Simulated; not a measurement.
# C₅H₆N₂: one molecule under many settings

How do the results and run time of C₅H₆N₂ respond when the settings are drawn wide?

Program: an electronic-structure code, Gaussian basis. Level of theory: the settings change from run to run. These are calculated values, not measurements.

### Step 1. The geometry

The geometry comes from an earlier relaxation with PBE0-D4 in a triple-zeta def2 set; it is a stationary point, not always the lowest conformer.

13 atoms, charge 0, spin multiplicity 1.

Atoms are counted from 1 here; the program's logs count them from 0.

Bond lengths: C1–C2 1.538 Å, C1–H8 1.090 Å, C1–H9 1.090 Å, C1–H10 1.089 Å, C2–C3 1.538 Å, C2–C4 1.468 Å, C2–C6 1.468 Å, C3–H11 1.090 Å, C3–H12 1.090 Å, C3–H13 1.089 Å, C4–N5 1.149 Å, C6–N7 1.149 Å. Angles: C2–C1–H8 109.3°, C2–C1–H9 109.3°, C2–C1–H10 111.0°, H8–C1–H9 109.2°, H8–C1–H10 109.0°, H9–C1–H10 109.0°, C1–C2–C3 111.2°, C1–C2–C4 109.2°, C1–C2–C6 109.2°, C3–C2–C4 109.2°, C3–C2–C6 109.2°, C4–C2–C6 108.7°, C2–C3–H11 109.3°, C2–C3–H12 109.3°, C2–C3–H13 111.0°, H11–C3–H12 109.2°, H11–C3–H13 109.0°, H12–C3–H13 109.0° and more.

### Step 2. wB97X-V/STO-3G

Set apart from the defaults: atoms shaken by 0.03 Å, the search for lower states set to off.

in.yaml reads:

```yaml
crystal:
  periodic: [false, false, false]
  atoms:
    - {symbol: C, position_ang: [-0.928709, 0.031423, 1.117260]}
    - {symbol: C, position_ang: [0.048322, 0.199782, -0.210362]}
    - {symbol: C, position_ang: [0.815071, -1.054802, -0.377693]}
    - {symbol: C, position_ang: [-0.786975, 0.560732, -1.354769]}
    - {symbol: N, position_ang: [-1.527749, 0.738276, -2.168331]}
    - {symbol: C, position_ang: [0.943733, 1.338667, 0.098252]}
    - {symbol: N, position_ang: [1.714580, 2.180267, 0.282700]}
    - {symbol: H, position_ang: [-1.549960, -0.770336, 0.908182]}
    - {symbol: H, position_ang: [-0.250307, -0.201640, 1.982094]}
    - {symbol: H, position_ang: [-1.504296, 1.016904, 1.316600]}
    - {symbol: H, position_ang: [0.197167, -1.885673, -0.617057]}
    - {symbol: H, position_ang: [1.468105, -1.238155, 0.417774]}
    - {symbol: H, position_ang: [1.441850, -0.892835, -1.313710]}
basis:
  gaussian: {orbitals: STO-3G}
hamiltonian: {xc: {name: wB97X-V}}
scf: {lower_state_search: off}
output: {forces: true}
```

Launch:

```bash
$ dft run in.yaml --threads 2 --pin off --events-out ev --progress --plain --max-ram 20480MiB --backend cpu
```

The program printed (excerpt; [...] marks lines left out):

```text
Functional definition: wB97X-V
  name "wB97X-V"
  cite "Mardirossian & Head-Gordon, Phys. Chem. Chem. Phys. 16, 9904 (2014) doi:10.1039/C3CP54374A"
  cite "Becke, J. Chem. Phys. 107, 8554 (1997) doi:10.1063/1.475007"
  cite "Vydrov & Van Voorhis, J. Chem. Phys. 133, 244103 (2010) doi:10.1063/1.3521275"
[...]
      + integral(e_c_pw_opposite_spin*poly(b97_u_opposite, cos0, cos1)) + vv10(b, c)
[...]
575 factors; integrals over basis functions are off by at most 3.2e-5 eV
208 factors; integrals over basis functions are off by at most 1.6e-6 eV
[...]
mean field -8155.66902584 eV, -299.7153085885 hartree, gradient 5.7e-6 eV, S^2 0.000000; 0 other end points of the search recorded, 0 dependent functions left out
[...]
reference -8155.66902473 eV, -299.7153085477 hartree; 25, 25 occupied and 16, 16 virtual orbitals, 575 factors
Total energy: -8155.66902473 eV, -299.7153085477 hartree
Atom 0 at    -0.928709     0.031423     1.117260 Å, force     2.753152     4.092058    -0.203926 eV/Å
Atom 1 at     0.048322     0.199782    -0.210362 Å, force    -2.602126     1.674934     4.174297 eV/Å
Atom 2 at     0.815071    -1.054802    -0.377693 Å, force     2.130192    -0.072184    -4.715362 eV/Å
Atom 3 at    -0.786975     0.560732    -1.354769 Å, force     6.913713    -2.269034     7.910712 eV/Å
Atom 4 at    -1.527749     0.738276    -2.168331 Å, force    -8.050833     2.201802    -9.185590 eV/Å
Atom 5 at     0.943733     1.338667     0.098252 Å, force    -2.040255    -2.823039    -0.965595 eV/Å
Atom 6 at     1.714580     2.180267     0.282700 Å, force     3.041471     3.569485     0.932674 eV/Å
Atom 7 at    -1.549960    -0.770336     0.908182 Å, force    -2.169464    -2.287577    -0.341553 eV/Å
Atom 8 at    -0.250307    -0.201640     1.982094 Å, force    -0.723758     0.217273    -0.680507 eV/Å
Atom 9 at    -1.504296     1.016904     1.316600 Å, force     0.972463    -1.990175    -0.396029 eV/Å
Atom 10 at     0.197167    -1.885673    -0.617057 Å, force    -1.105480    -1.268601     0.165369 eV/Å
Atom 11 at     1.468105    -1.238155     0.417774 Å, force     1.283238    -0.541572     2.032825 eV/Å
Atom 12 at     1.441850    -0.892835    -1.313710 Å, force    -0.402312    -0.503369     1.272683 eV/Å
Dipole moment:    -0.022233    -0.601462     0.380332 e Å
Checks for a lower state left out: stability, starts, cluster_reference, orbital_swaps, neighbouring_geometries, increment
```

Wall time 2.8 s (2 threads of AMD EPYC 7R13, shared host).

Largest force 12.411 eV/Å, dipole 3.42 D.

### Step 3. revPBE0/def2-TZVPD

This run has atoms shaken by 0.03 Å, the search for lower states set to full.

in.yaml reads:

```yaml
crystal:
  periodic: [false, false, false]
  atoms:
    - {symbol: C, position_ang: [-0.904467, 0.063598, 1.076220]}
    - {symbol: C, position_ang: [-0.022319, 0.232772, -0.176363]}
    - {symbol: C, position_ang: [0.879318, -1.045443, -0.449803]}
    - {symbol: C, position_ang: [-0.842704, 0.545570, -1.331075]}
    - {symbol: N, position_ang: [-1.472320, 0.740394, -2.194796]}
    - {symbol: C, position_ang: [0.870490, 1.397343, 0.069247]}
    - {symbol: N, position_ang: [1.638439, 2.182385, 0.277272]}
    - {symbol: H, position_ang: [-1.597978, -0.704677, 0.937324]}
    - {symbol: H, position_ang: [-0.299737, -0.163978, 1.948538]}
    - {symbol: H, position_ang: [-1.492208, 0.939408, 1.281959]}
    - {symbol: H, position_ang: [0.169066, -1.841728, -0.557319]}
    - {symbol: H, position_ang: [1.502805, -1.241882, 0.420903]}
    - {symbol: H, position_ang: [1.475651, -0.847800, -1.315234]}
basis:
  gaussian: {orbitals: def2-TZVPD}
hamiltonian: {xc: {name: revPBE0}}
scf: {lower_state_search: full}
```

Launch:

```bash
$ dft run in.yaml --threads 2 --pin off --events-out ev --progress --plain --max-ram 20480MiB --backend cuda --devices 0, --max-vram 18GiB
```

The program printed:

```text
Functional definition: revPBE0
  name "revPBE0"
  cite "Zhang & Yang, Phys. Rev. Lett. 80, 890 (1998) doi:10.1103/PhysRevLett.80.890"
  cite "Adamo & Barone, J. Chem. Phys. 110, 6158 (1999) doi:10.1063/1.478522"
  cite "Perdew, Burke & Ernzerhof, Phys. Rev. Lett. 77, 3865 (1996) doi:10.1103/PhysRevLett.77.3865"
  parameter a = 0.25
  parameter kappa = 1.245
  parameter beta = 0.06672455060314922
  exchange = (1 - a)*pbe_x(kappa = kappa, mu = beta*pi^2/3) + a*exact_x
  correlation = pbe_c(beta = beta)
1534 factors; their error is unknown
mean field evaluation 1: about -8249.9938 eV, gradient 7.2e1 eV
mean field evaluation 2: about -8245.0804 eV, gradient 8.6e1 eV
mean field evaluation 4: about -8260.2994 eV, gradient 4.0e0 eV
mean field evaluation 8: about -8260.3356 eV, gradient 2.0e-1 eV
mean field evaluation 16: about -8260.3264 eV, gradient 2.9e-4 eV
mean field -8260.32641054 eV, -303.5613965371 hartree, gradient 6.5e-5 eV, S^2 0.000000; 0 other end points of the search recorded, 0 dependent functions left out
reference -8260.32646400 eV, -303.5613985018 hartree; 25, 25 occupied and 288, 288 virtual orbitals, 1534 factors
Total energy: -8260.32646400 eV, -303.5613985018 hartree
```

Run time: 2.9 s. Hardware: 1 × H100 (card shared with other runs) with 2 threads of AMD EPYC 7R13, shared host; peak host memory 0.84 GiB.

### Step 4. LC-wPBE/aug-cc-pVDZ

Set apart from the defaults: charge +1, multiplicity 2, high accuracy, the search for lower states set to full.

in.yaml reads:

```yaml
crystal:
  periodic: [false, false, false]
  atoms:
    - {symbol: C, position_ang: [-0.885080, 0.042418, 1.085808]}
    - {symbol: C, position_ang: [0.010409, 0.228277, -0.150505]}
    - {symbol: C, position_ang: [0.839760, -1.036070, -0.430711]}
    - {symbol: C, position_ang: [-0.830950, 0.523414, -1.317334]}
    - {symbol: N, position_ang: [-1.510398, 0.711608, -2.223973]}
    - {symbol: C, position_ang: [0.916907, 1.361430, 0.074674]}
    - {symbol: N, position_ang: [1.644290, 2.224122, 0.288536]}
    - {symbol: H, position_ang: [-1.562746, -0.794784, 0.916556]}
    - {symbol: H, position_ang: [-0.260422, -0.170530, 1.953702]}
    - {symbol: H, position_ang: [-1.471015, 0.939643, 1.281518]}
    - {symbol: H, position_ang: [0.167067, -1.876408, -0.604212]}
    - {symbol: H, position_ang: [1.469376, -1.251992, 0.432855]}
    - {symbol: H, position_ang: [1.472791, -0.901128, -1.306895]}
basis:
  gaussian: {orbitals: aug-cc-pVDZ}
total_charge: 1
magnetization: {spin_polarized: true, initial_magnetization: 1}
hamiltonian: {xc: {name: LC-wPBE}}
accuracy: high
scf: {lower_state_search: full}
```

Launch:

```bash
$ dft run in.yaml --threads 2 --pin off --events-out ev --progress --plain --max-ram 20480MiB --backend cpu
```

The program printed (excerpt; [...] marks lines left out):

```text
Functional definition: LC-wPBE
  name "LC-wPBE"
  cite "Vydrov & Scuseria, J. Chem. Phys. 125, 234109 (2006) doi:10.1063/1.2409292"
  cite "Heyd & Scuseria, J. Chem. Phys. 120, 7274 (2004) doi:10.1063/1.1668634"
  cite "Ernzerhof & Perdew, J. Chem. Phys. 109, 3313 (1998) doi:10.1063/1.476928"
  cite "Perdew, Burke & Ernzerhof, Phys. Rev. Lett. 77, 3865 (1996) doi:10.1103/PhysRevLett.77.3865"
  parent pbe
[...]
4141 factors; integrals over basis functions are off by at most 3.1e-9 eV
1106 factors; integrals over basis functions are off by at most 2.5e-9 eV
[...]
mean field -8244.21203990 eV, -302.9692043386 hartree, gradient 5.4e-8 eV, S^2 0.774764; 6 other end points of the search recorded, 0 dependent functions left out
reference -8244.21203990 eV, -302.9692043386 hartree; 25, 24 occupied and 190, 191 virtual orbitals, 4141 factors
Total energy: -8244.21203990 eV, -302.9692043386 hartree
```

Run time: 60 s. Hardware: 2 threads of AMD EPYC 7R13, shared host; peak memory 2 GiB.

⟨S²⟩ 0.775.

### Step 5. revPBE/STO-3G

Options: charge -1, multiplicity 2, D3(BJ) dispersion.

Changes to in.yaml since step 4:

```diff
@@ -17,7 +17,6 @@
 basis:
-  gaussian: {orbitals: aug-cc-pVDZ}
-total_charge: 1
+  gaussian: {orbitals: STO-3G}
+total_charge: -1
 magnetization: {spin_polarized: true, initial_magnetization: 1}
-hamiltonian: {xc: {name: LC-wPBE}}
-accuracy: high
-scf: {lower_state_search: full}
+hamiltonian: {xc: {name: revPBE}, dispersion: d3bj}
+output: {forces: true}
```

Launched as before.

The program printed (excerpt; [...] marks lines left out):

```text
Functional definition: revPBE
  name "revPBE"
  cite "Zhang & Yang, Phys. Rev. Lett. 80, 890 (1998) doi:10.1103/PhysRevLett.80.890"
  cite "Perdew, Burke & Ernzerhof, Phys. Rev. Lett. 77, 3865 (1996) doi:10.1103/PhysRevLett.77.3865"
[...]
577 factors; integrals over basis functions are off by at most 3.6e-5 eV
[...]
mean field -8150.50129701 eV, -299.5253980568 hartree, gradient 3.5e-6 eV, S^2 0.750848; 5 other end points of the search recorded, 0 dependent functions left out
[...]
reference -8150.50132284 eV, -299.5253990060 hartree; 26, 25 occupied and 15, 16 virtual orbitals, 577 factors
Total energy: -8151.32211679 eV, -299.5555626274 hartree
Atom 0 at    -0.885080     0.042418     1.085808 Å, force    -0.524486    -0.469331     0.941059 eV/Å
Atom 1 at     0.010409     0.228277    -0.150505 Å, force     0.097635     2.133820    -1.406263 eV/Å
[...]
Atom 3 at    -0.830950     0.523414    -1.317334 Å, force     6.075871    -3.146866     9.148598 eV/Å
Atom 4 at    -1.510398     0.711608    -2.223973 Å, force    -7.155755     2.784708   -10.119250 eV/Å
Atom 5 at     0.916907     1.361430     0.074674 Å, force    -6.641588    -9.244188    -0.980495 eV/Å
Atom 6 at     1.644290     2.224122     0.288536 Å, force     7.735620     9.924266     1.741265 eV/Å
Atom 7 at    -1.562746    -0.794784     0.916556 Å, force    -0.547232    -0.526706     0.019476 eV/Å
Atom 8 at    -0.260422    -0.170530     1.953702 Å, force     0.294170    -0.123354     0.689544 eV/Å
Atom 9 at    -1.471015     0.939643     1.281518 Å, force    -0.347770     0.562297     0.098227 eV/Å
Atom 10 at     0.167067    -1.876408    -0.604212 Å, force    -0.329991    -0.662519    -0.171460 eV/Å
Atom 11 at     1.469376    -1.251992     0.432855 Å, force     0.511367    -0.259100     0.498600 eV/Å
Atom 12 at     1.472791    -0.901128    -1.306895 Å, force     0.378338     0.108240    -0.540264 eV/Å
Dipole moment:    -0.043123    -0.945311     0.623221 e Å
```

Run time: 4.4 s. Hardware: 2 threads of AMD EPYC 7R13, shared host.

Largest force 12.703 eV/Å, ⟨S²⟩ 0.751.

### Step 6. RPBE/def2-SVPD

This run has density fitting with cc-pVTZ-jkfit, D4 dispersion, high accuracy.

Changes to in.yaml since step 5:

```diff
@@ -17,6 +17,5 @@
 basis:
-  gaussian: {orbitals: STO-3G}
-total_charge: -1
-magnetization: {spin_polarized: true, initial_magnetization: 1}
-hamiltonian: {xc: {name: revPBE}, dispersion: d3bj}
+  gaussian: {orbitals: def2-SVPD, fitting: {mean_field: cc-pVTZ-jkfit}}
+hamiltonian: {xc: {name: RPBE}, dispersion: d4}
+accuracy: high
 output: {forces: true}
```

Launched as before.

The program printed (excerpt; [...] marks lines left out):

```text
Functional definition: RPBE
  name "RPBE"
  cite "Hammer, Hansen & Nørskov, Phys. Rev. B 59, 7413 (1999) doi:10.1103/PhysRevB.59.7413"
  cite "Perdew, Burke & Ernzerhof, Phys. Rev. Lett. 77, 3865 (1996) doi:10.1103/PhysRevLett.77.3865"
[...]
733 factors; integrals over basis functions are off by at most 1.6e-1 eV
[...]
mean field -8256.44628182 eV, -303.4188044364 hartree, gradient 7.8e-8 eV, S^2 0.000000; 0 other end points of the search recorded, 0 dependent functions left out
[...]
reference -8256.44628666 eV, -303.4188046145 hartree; 25, 25 occupied and 163, 163 virtual orbitals, 733 factors
Total energy: -8257.53170745 eV, -303.4586930927 hartree
Atom 0 at    -0.885080     0.042418     1.085808 Å, force    -0.050454     0.016342     0.053513 eV/Å
Atom 1 at     0.010409     0.228277    -0.150505 Å, force    -0.001175    -0.025428     0.016702 eV/Å
[...]
Atom 3 at    -0.830950     0.523414    -1.317334 Å, force     1.360739    -0.333192     1.784642 eV/Å
Atom 4 at    -1.510398     0.711608    -2.223973 Å, force    -1.674191     0.462709    -2.233260 eV/Å
Atom 5 at     0.916907     1.361430     0.074674 Å, force    -1.452660    -1.682120    -0.455986 eV/Å
Atom 6 at     1.644290     2.224122     0.288536 Å, force     1.792219     2.124691     0.527503 eV/Å
Atom 7 at    -1.562746    -0.794784     0.916556 Å, force    -0.302881    -0.373199    -0.064841 eV/Å
Atom 8 at    -0.260422    -0.170530     1.953702 Å, force     0.269447    -0.098826     0.390962 eV/Å
Atom 9 at    -1.471015     0.939643     1.281518 Å, force    -0.258535     0.388672     0.090676 eV/Å
Atom 10 at     0.167067    -1.876408    -0.604212 Å, force    -0.291295    -0.380419    -0.074982 eV/Å
Atom 11 at     1.469376    -1.251992     0.432855 Å, force     0.281016    -0.106027     0.380791 eV/Å
Atom 12 at     1.472791    -0.901128    -1.306895 Å, force     0.278659     0.052753    -0.381682 eV/Å
Dipole moment:    -0.034934    -0.765936     0.504955 e Å
```

Wall time 6.5 s (2 threads of AMD EPYC 7R13, shared host).

Largest force 2.829 eV/Å, dipole 4.41 D.

### Step 7. B3LYP5/aug-cc-pVDZ

Options: unrestricted orbitals, a point charge of 0.50 e beside it.

Changes to in.yaml since step 6:

```diff
@@ -17,5 +17,4 @@
 basis:
-  gaussian: {orbitals: def2-SVPD, fitting: {mean_field: cc-pVTZ-jkfit}}
-hamiltonian: {xc: {name: RPBE}, dispersion: d4}
-accuracy: high
-output: {forces: true}
+  gaussian: {orbitals: aug-cc-pVDZ, point_charges: [{charge: 0.50, position_ang: [5.188, -0.984, 0.561]}]}
+magnetization: {spin_polarized: true, initial_magnetization: 0}
+hamiltonian: {xc: {name: B3LYP5}}
```

The command is unchanged.

The program printed (excerpt; [...] marks lines left out):

```text
Functional definition: B3LYP5
  name "B3LYP5"
  cite "Stephens, Devlin, Chabalowski & Frisch, J. Phys. Chem. 98, 11623 (1994) doi:10.1021/j100096a001"
  cite "Becke, Phys. Rev. A 38, 3098 (1988) doi:10.1103/PhysRevA.38.3098"
  cite "Lee, Yang & Parr, Phys. Rev. B 37, 785 (1988) doi:10.1103/PhysRevB.37.785"
  cite "Vosko, Wilk & Nusair, Can. J. Phys. 58, 1200 (1980) doi:10.1139/p80-159"
[...]
1982 factors; their error is unknown
[...]
mean field -8257.47582494 eV, -303.4566394483 hartree, gradient 4.6e-5 eV, S^2 0.000000; 0 other end points of the search recorded, 0 dependent functions left out
reference -8257.47619144 eV, -303.4566529171 hartree; 25, 25 occupied and 190, 190 virtual orbitals, 1982 factors
Total energy: -8257.47619144 eV, -303.4566529171 hartree
```

Wall time 14 s (2 threads of AMD EPYC 7R13, shared host); peak memory 0.92 GiB.

⟨S²⟩ 0.000.

### Step 8. wB97M-V/6-31++G**

This run has multiplicity 3, atoms shaken by 0.03 Å, a point charge of 1.00 e beside it.

in.yaml reads:

```yaml
crystal:
  periodic: [false, false, false]
  atoms:
    - {symbol: C, position_ang: [-0.871086, 0.053244, 1.100238]}
    - {symbol: C, position_ang: [0.023458, 0.228668, -0.150208]}
    - {symbol: C, position_ang: [0.833249, -1.066205, -0.458611]}
    - {symbol: C, position_ang: [-0.827072, 0.504662, -1.326027]}
    - {symbol: N, position_ang: [-1.549022, 0.712878, -2.186279]}
    - {symbol: C, position_ang: [0.937886, 1.318651, 0.062238]}
    - {symbol: N, position_ang: [1.655932, 2.160872, 0.259323]}
    - {symbol: H, position_ang: [-1.537137, -0.769152, 0.912012]}
    - {symbol: H, position_ang: [-0.244502, -0.164836, 1.939764]}
    - {symbol: H, position_ang: [-1.495724, 0.945864, 1.315035]}
    - {symbol: H, position_ang: [0.152343, -1.858705, -0.622019]}
    - {symbol: H, position_ang: [1.489634, -1.232094, 0.426575]}
    - {symbol: H, position_ang: [1.501182, -0.901178, -1.317890]}
basis:
  gaussian: {orbitals: "6-31++G**", point_charges: [{charge: 1.00, position_ang: [5.819, -0.479, 0.091]}]}
magnetization: {spin_polarized: true, initial_magnetization: 2}
hamiltonian: {xc: {name: wB97M-V}}
output: {forces: true}
```

The command is unchanged.

The program printed:

```text
Functional definition: wB97M-V
  name "wB97M-V"
  cite "Mardirossian & Head-Gordon, J. Chem. Phys. 144, 214110 (2016) doi:10.1063/1.4952647"
  cite "Becke, J. Chem. Phys. 107, 8554 (1997) doi:10.1063/1.475007"
  cite "Vydrov & Van Voorhis, J. Chem. Phys. 133, 244103 (2010) doi:10.1063/1.3521275"
  # Of w^i u^j: cxij and so on, Table III.
  parameter omega = 0.3/bohr
  parameter cx = 0.15
  parameter cx01 = 1.007
  parameter cx10 = 0.259
  parameter css00 = 0.443
  parameter css04 = -1.437
  parameter css10 = -4.535
  parameter css20 = -3.390
  parameter css43 = 4.278
  parameter cos00 = 1.000
  parameter cos10 = 1.358
  parameter cos20 = 2.924
  parameter cos21 = -8.812
  parameter cos60 = -1.390
  parameter cos61 = 9.142
  parameter b = 6.0
  parameter c = 0.01
  gx(w, u) = 1 - cx + cx01*u + cx10*w
  gss(w, u) = css00 + css04*u^4 + css10*w + css20*w^2 + css43*w^4*u^3
  gos(w, u) = cos00 + cos10*w + (cos20 + cos21*u)*w^2 + (cos60 + cos61*u)*w^6
  exchange = spin_sum(e_x_unif_sr(omega)*gx(b97_w, b97_u_x)) + cx*exact_x_sr(omega) + exact_x_lr(omega)
  correlation = spin_sum(e_c_pw_mod_same_spin*gss(b97_w, b97_u_same))
      + integral(e_c_pw_mod_opposite_spin*gos(b97_w_opposite, b97_u_opposite)) + vv10(b, c)
1536 factors; integrals over basis functions are off by at most 9.8e-4 eV
414 factors; integrals over basis functions are off by at most 1.8e-5 eV
mean field evaluation 1: about -8242.0066 eV, gradient 4.2e1 eV
mean field evaluation 2: about -8227.1994 eV, gradient 6.3e1 eV
mean field evaluation 4: about -8250.3617 eV, gradient 7.3e0 eV
mean field evaluation 8: about -8251.2023 eV, gradient 9.8e-1 eV
mean field evaluation 16: about -8251.8012 eV, gradient 7.0e-1 eV
mean field evaluation 32: about -8251.8533 eV, gradient 3.3e-5 eV
mean field -8251.85332420 eV, -303.2500163573 hartree, gradient 3.6e-8 eV, S^2 2.004864; 6 other end points of the search recorded, 0 dependent functions left out
the calculation of the forces begins
reference -8251.85341655 eV, -303.2500197510 hartree; 26, 24 occupied and 143, 145 virtual orbitals, 1536 factors
Total energy: -8251.85341655 eV, -303.2500197510 hartree
Atom 0 at    -0.871086     0.053244     1.100238 Å, force    -0.476388     0.802871    -0.576029 eV/Å
Atom 1 at     0.023458     0.228668    -0.150208 Å, force    -1.523725    -0.792776    -1.322067 eV/Å
Atom 2 at     0.833249    -1.066205    -0.458611 Å, force     1.482388     1.443126     0.904036 eV/Å
Atom 3 at    -0.827072     0.504662    -1.326027 Å, force    10.798394    -3.700398    13.886153 eV/Å
Atom 4 at    -1.549022     0.712878    -2.186279 Å, force   -10.819541     3.541445   -13.351941 eV/Å
Atom 5 at     0.937886     1.318651     0.062238 Å, force    -2.085938    -2.734400    -0.328533 eV/Å
Atom 6 at     1.655932     2.160872     0.259323 Å, force     3.468046     3.901039     0.759548 eV/Å
Atom 7 at    -1.537137    -0.769152     0.912012 Å, force    -0.370931    -0.547936     0.015401 eV/Å
Atom 8 at    -0.244502    -0.164836     1.939764 Å, force     0.410182    -0.129384     0.704694 eV/Å
Atom 9 at    -1.495724     0.945864     1.315035 Å, force     0.516024    -0.377253    -0.180224 eV/Å
Atom 10 at     0.152343    -1.858705    -0.622019 Å, force    -0.569740    -1.078406    -0.167503 eV/Å
Atom 11 at     1.489634    -1.232094     0.426575 Å, force    -0.414641    -0.281984    -0.366795 eV/Å
Atom 12 at     1.501182    -0.901178    -1.317890 Å, force    -0.379484    -0.143314     0.015724 eV/Å
Dipole moment:    -0.487502    -0.734225     0.297642 e Å
```

Run time: 2.9 min. Hardware: 2 threads of AMD EPYC 7R13, shared host; peak memory 1.1 GiB.

Largest force 17.976 eV/Å, dipole 4.47 D, ⟨S²⟩ 2.005.

(Part 1 of 2 ends here.)
